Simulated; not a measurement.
# ZnCd2TeO2: from a guess to a relaxed structure, part 3 of 3

The task: take a trial cell of ZnCd2TeO2 to zero force and stress.

DFT PBE, scalar-relativistic, plane waves, PAW.

### Step 5. A further run, with the input changed

Contents of input.yaml:

```yaml
crystal:
  lattice:
    - [3.6035286556, 0.0, 0.0]
    - [-1.8017643278, 3.120747359, 0.0]
    - [0.0, 0.0, 9.6070223237]
  atoms:
    - { symbol: Zn, position: [0.0, 0.0, 0.0] }
    - { symbol: Cd, position: [0.6666666667, 0.3333333333, 0.1979503081] }
    - { symbol: Cd, position: [0.3333333333, 0.6666666667, 0.8020496919] }
    - { symbol: Te, position: [0.0, 0.0, 0.5] }
    - { symbol: O, position: [0.6666666667, 0.3333333333, 0.613005897] }
    - { symbol: O, position: [0.3333333333, 0.6666666667, 0.386994103] }
basis:
  ecutwfc: 420
kpoints:
  mp_grid: { grid: [12, 12, 4] }
hamiltonian:
  xc: pbe
scf:
  occupations: { method: gaussian, width: 0.1 }
  max_iter: 50
output:
  forces: true
  eigenvalues: true
  stress: true
ecutwfc: 60
```

Started as:

```console
> dft run input.yaml --threads 1 --pin off --max-ram 2560MiB --backend cpu --events-out ev --progress --plain --runs-dir out
```

The log of the run:

```text
Error: YAML parse error: error: line 26 column 1: unknown field `ecutwfc`, expected one of crystal, accuracy, basis, kpoints, hamiltonian, magnetization, projection, total_charge, correlation, batch, efield, external_charges, scf, relax, neb, saddle, md, ramp, phonons, dielectric, real_time, elastic, magnetic_configurations, gw, evaluate, workflow, output, checkpoint, execution
  --> <input>:26:1
   |
24 |   eigenvalues: true
25 |   stress: true
26 | ecutwfc: 60
   | ^ unknown field `ecutwfc`, expected one of crystal, accuracy, basis, kpoints, hamiltonian, magnetization, projection, total_charge, correlation, batch, efield, external_charges, scf, relax, neb, saddle, md, ramp, phonons, dielectric, real_time, elastic, magnetic_configurations, gw, evaluate, workflow, output, checkpoint, execution
```

It took 0.04 s on 1 thread of Intel Xeon Platinum 8259CL at 2.50GHz (Skylake/Cascade Lake), shared host; peak memory 0.03 GiB.

### Step 6. What went wrong

The program refused the input before any cycle. Its message: «line 26 column 1: unknown field `ecutwfc`, expected one of crystal, accuracy, basis, kpoints, hamiltonian, magnetization, ...»

The suspect setting: ecutwfc is 60. The input holds a keyword that this program doesn't have at that place; such names come from other codes or other sections.

Remedy: delete ecutwfc.

### Step 7. Results

The summary covers parts 1 to 3. Changes of volume or cell count from the first structure of part 1.

```
                                                              quantity                                                                       value
                                symmetry at the end (tolerance 0.05 Å)                                                 space group P-3m1 (No. 164)
                                                     conventional cell  a = 3.604 Å, b = 3.604 Å, c = 9.607 Å, α = 90.00°, β = 90.00°, γ = 120.00°
                                                                volume                                                               18.01 Å³/atom
energy over the elements (uncorrected; H, N, O, F and Cl as molecules)                                                               -0.21 eV/atom
                                                       gap on the mesh                                                                none (metal)
```

The space group P-3m1 (No. 164) is kept, and the volume per atom grows by 3.5 % from the first guess. A negative formation energy is needed for stability but isn't enough; other structures and compounds were not set against it here. No finished test with a distortion of lower symmetry is shown, so the end may be a saddle point. Spin-orbit coupling is left out for Te.
